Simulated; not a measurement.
# Ag, Ag31 defect cell: relaxing cell and atoms, single point and relaxing the atoms, part 2 of 2

The task, for Ag, Ag31 defect cell: 3 runs in a chain (relaxing cell and atoms, single point and relaxing the atoms).

DFT r2SCAN, scalar-relativistic, plane waves, PAW.

**3. Single point**

It takes the final geometry of step 2: a supercell is built.

The input, input.yaml:

```yaml
crystal:
  lattice:
    - [8.2092503301, 0.0, 0.0]
    - [0.0, 8.2092503301, 0.0]
    - [0.0, 0.0, 8.2092503301]
  atoms:
    - { symbol: Ag, position: [0.5, 0.0, 0.0] }
    - { symbol: Ag, position: [0.75, 0.25, 0.0] }
    - { symbol: Ag, position: [0.75, 0.0, 0.25] }
    - { symbol: Ag, position: [0.0, 0.0, 0.0] }
    - { symbol: Ag, position: [0.25, 0.25, 0.0] }
    - { symbol: Ag, position: [0.5, 0.5, 0.0] }
    - { symbol: Ag, position: [0.75, 0.75, 0.0] }
    - { symbol: Ag, position: [0.25, 0.0, 0.25] }
    - { symbol: Ag, position: [0.5, 0.25, 0.25] }
    - { symbol: Ag, position: [0.75, 0.5, 0.25] }
    - { symbol: Ag, position: [0.5, 0.0, 0.5] }
    - { symbol: Ag, position: [0.75, 0.25, 0.5] }
    - { symbol: Ag, position: [0.75, 0.0, 0.75] }
    - { symbol: Ag, position: [0.0, 0.5, 0.0] }
    - { symbol: Ag, position: [0.25, 0.75, 0.0] }
    - { symbol: Ag, position: [0.0, 0.25, 0.25] }
    - { symbol: Ag, position: [0.25, 0.5, 0.25] }
    - { symbol: Ag, position: [0.5, 0.75, 0.25] }
    - { symbol: Ag, position: [0.0, 0.0, 0.5] }
    - { symbol: Ag, position: [0.25, 0.25, 0.5] }
    - { symbol: Ag, position: [0.5, 0.5, 0.5] }
    - { symbol: Ag, position: [0.75, 0.75, 0.5] }
    - { symbol: Ag, position: [0.25, 0.0, 0.75] }
    - { symbol: Ag, position: [0.5, 0.25, 0.75] }
    - { symbol: Ag, position: [0.75, 0.5, 0.75] }
    - { symbol: Ag, position: [0.0, 0.75, 0.25] }
    - { symbol: Ag, position: [0.0, 0.5, 0.5] }
    - { symbol: Ag, position: [0.25, 0.75, 0.5] }
    - { symbol: Ag, position: [0.0, 0.25, 0.75] }
    - { symbol: Ag, position: [0.25, 0.5, 0.75] }
    - { symbol: Ag, position: [0.5, 0.75, 0.75] }
    - { symbol: Ag, position: [0.0, 0.75, 0.75] }
scf:
  occupations: { method: gaussian, width: 0.1 }
output:
  forces: true
  stress: true
  eigenvalues: true
kpoints:
  mp_grid: { grid: [6, 6, 6] }
hamiltonian:
  xc: r2scan
  pseudopotentials: { kind: paw, paw: { folder: soft_1 } }
```

The run is started by

```console
dft run input.yaml --threads 8 --pin off --max-ram 16384MiB --backend cpu --events-out ev --progress --plain --runs-dir out
```

Output, shortened:

```text
Warning: RAYON_NUM_THREADS=8 ignored (pool sized by the plan → 8); use --threads N
[...]
Pseudopotentials: kind: paw
Pseudopotential: Ag, paw, valence charge 19, recommended cutoff 500 eV (meta_gga), <dir>
Functional definition: r2SCAN
[...]
Crystal: 32 atoms, lattice volume = 553.236 Å³
Basis set: ecut = 500 eV, 13997 PW (Γ), exchange–correlation on 240×240×240 points (64 copies of the dense FFT grid, shifted against one another)
Bands: 365, of which v1, the nominal top of the filled ones, is band 304 counted from 1 (303 counted from 0)
Symmetry: 1536 space group operations
Space group: Fm-3m (ITA 225), of the structure as read, at distance tolerance 8.2e-5 Å
k-points: 20 of 216
[...]
SCF iter   1: F=—  HF=-243332.547066 eV  |F-HF|=—  |Δ(HF+E_count)|=         —  Δρ=5.58e-2  dr2=1.81e1  dr2_τ=3.72e-1  ethr=2.97e-3  ⟨swp⟩=1.9  Hψ=30438  notcnv=0
[...]
SCF iter   9: F=-243328.263205 eV  HF=-243328.263205 eV  |F-HF|=6.49e-9  |Δ(HF+E_count)|=   2.55e-7  Δρ=6.53e-7  dr2=8.34e-10  dr2_τ=7.96e-11  ethr=1.64e-11  ⟨swp⟩=9.1  Hψ=32049  notcnv=0
[...]
SCF converged after 9 iterations
Free energy (F): -243328.263205 eV
[...]
E sigma→0 (E₀):  -243328.250502 eV
Entropy (-TS):   -0.025405 eV (-0.794 meV/atom)
Fermi energy:    16.998033 eV
[...]
--- Forces (eV/Å), atoms counted from 1 ---
  atom   1  Ag     0.00000000    -0.00000000     0.00000000
  atom   2  Ag    -0.00000000    -0.00000000     0.00000000
  atom   3  Ag     0.00000000     0.00000000     0.00000000
  atom   4  Ag     0.00000000     0.00000000     0.00000000
  atom   5  Ag    -0.00000000     0.00000000     0.00000000
  atom   6  Ag    -0.00000000    -0.00000000     0.00000000
  atom   7  Ag     0.00000000     0.00000000    -0.00000000
  atom   8  Ag     0.00000000     0.00000000    -0.00000000
[...]
--- Stress (GPa, compression-positive) ---
       -0.019838      -0.000000      -0.000000
       -0.000000      -0.019838       0.000000
       -0.000000      -0.000000      -0.019838
  P = ⅓ Tr σ = -0.0198 GPa (-0.198 kbar)
--- Band table (eV; the first three rows and the last of 20) ---
[...]
```

It took 2.2 min on 8 threads of Arm Neoverse N1, shared host; peak memory 10 GiB.

**4. Relaxing the atoms: Ag31 defect cell**

It takes the final geometry of step 2: a supercell is built; 1 atom is removed.

Edit input.yaml of step 3 so:

```diff
@@ -6,3 +6,2 @@
   atoms:
-    - { symbol: Ag, position: [0.5, 0.0, 0.0] }
     - { symbol: Ag, position: [0.75, 0.25, 0.0] }
@@ -42,3 +41,3 @@
   forces: true
-  stress: true
+  stress: false
   eigenvalues: true
@@ -49 +48,4 @@
   pseudopotentials: { kind: paw, paw: { folder: soft_1 } }
+relax:
+  f_tol: 0.01
+  max_steps: 25
```

The run is started by

```console
dft run input.yaml --threads 8 --pin off --max-ram 16384MiB --backend cpu --events-out ev --progress --plain --runs-dir out
```

Output, shortened:

```text
Warning: RAYON_NUM_THREADS=8 ignored (pool sized by the plan → 8); use --threads N
[...]
[... 3 set-up lines as earlier in the session ...]
[...]
Crystal: 31 atoms, lattice volume = 553.236 Å³
Basis set: ecut = 500 eV, 13997 PW (Γ), exchange–correlation on 240×240×240 points (64 copies of the dense FFT grid, shifted against one another)
Bands: 354, of which v1, the nominal top of the filled ones, is band 295 counted from 1 (294 counted from 0)
[... 1 set-up line as earlier in the session ...]
Space group: Pm-3m (ITA 221), of the structure as read, at distance tolerance 8.2e-5 Å
k-points: 20 of 216
[...]
SCF iter   1: F=—  HF=-235727.321382 eV  |F-HF|=—  |Δ(HF+E_count)|=         —  Δρ=5.39e-2  dr2=1.69e1  dr2_τ=3.51e-1  ethr=2.86e-3  ⟨swp⟩=1.9  Hψ=29579  notcnv=0
[...]
    - { symbol: Ag, position: [-3.2844679035500744e-34, 1.670056435254349e-19, 0.5] }
    - { symbol: Ag, position: [0.2507139593326709, 0.24928604066732912, 0.5] }
    - { symbol: Ag, position: [0.5, 0.5, 0.5] }
    - { symbol: Ag, position: [0.7492860406673292, 0.7507139593326709, 0.5] }
    - { symbol: Ag, position: [0.25331832902680024, 1.6700564352543485e-19, 0.7533183290268004] }
    - { symbol: Ag, position: [0.5, 0.2466816709731998, 0.7533183290268004] }
    - { symbol: Ag, position: [0.7492860406673292, 0.5, 0.7507139593326709] }
    - { symbol: Ag, position: [1.4897407991102123e-33, 0.7507139593326709, 0.24928604066732912] }
    - { symbol: Ag, position: [-1.372438373983424e-33, 0.5, 0.5] }
    - { symbol: Ag, position: [0.2507139593326709, 0.7507139593326709, 0.5] }
    - { symbol: Ag, position: [4.222887304564381e-34, 0.24928604066732912, 0.7507139593326709] }
    - { symbol: Ag, position: [0.2507139593326709, 0.5, 0.7507139593326709] }
    - { symbol: Ag, position: [0.5, 0.7533183290268004, 0.7533183290268004] }
    - { symbol: Ag, position: [8.68037945938234e-34, 0.7507139593326709, 0.7507139593326709] }
```

Run time: 8.4 min. Hardware: 8 threads of Arm Neoverse N1, shared host; peak memory 10 GiB.

Relaxation path:

| step | E - E(step 1) (eV/cell) | largest force component (eV/Å) |
| --- | --- | --- |
| 1 | 0.0000 | 0.1301 |
| 2 | -0.0275 | 0.0786 |
| 3 | -0.0438 | 0.0011 |
| 4 | -0.0438 | 0.0011 |

Step 1 is the start.

**5. Results**

What follows sums up all 2 parts.

| step | system | k mesh | energy (eV) | gap on the mesh (eV) | time |
| --- | --- | --- | --- | --- | --- |
| 2 | Ag | 34×34×34 | -7604.005 | 0.00 | 41 s |
| 3 | Ag | 6×6×6 | -243328.251 | 0.00 | 2.2 min |
| 4 | Ag31 defect cell | 6×6×6 | -235723.350 | 0.00 | 8.4 min |

Totals of different systems or levels have different zeros; only balanced differences at one level mean anything.

| quantity | value |
| --- | --- |
| relaxed cell, step 2 (conventional) | a = 4.105 Å, b = 4.105 Å, c = 4.105 Å, α = 90.00°, β = 90.00°, γ = 90.00° |

Against the measured lattice constant a of Ag, 4.086 Å (quoted in “Reaction selectivity of homochiral versus heterochiral intermolecular reactions of prochiral terminal alkynes on surfaces”, 2019, pmc:6739358), the calculated 4.105 Å is off by +0.5 %. 3 values of this kind are on record in papers (4.085 to 4.086 Å); this one was drawn at random among those near their median. That is the cell relaxed with r2SCAN, without thermal expansion or zero-point motion.
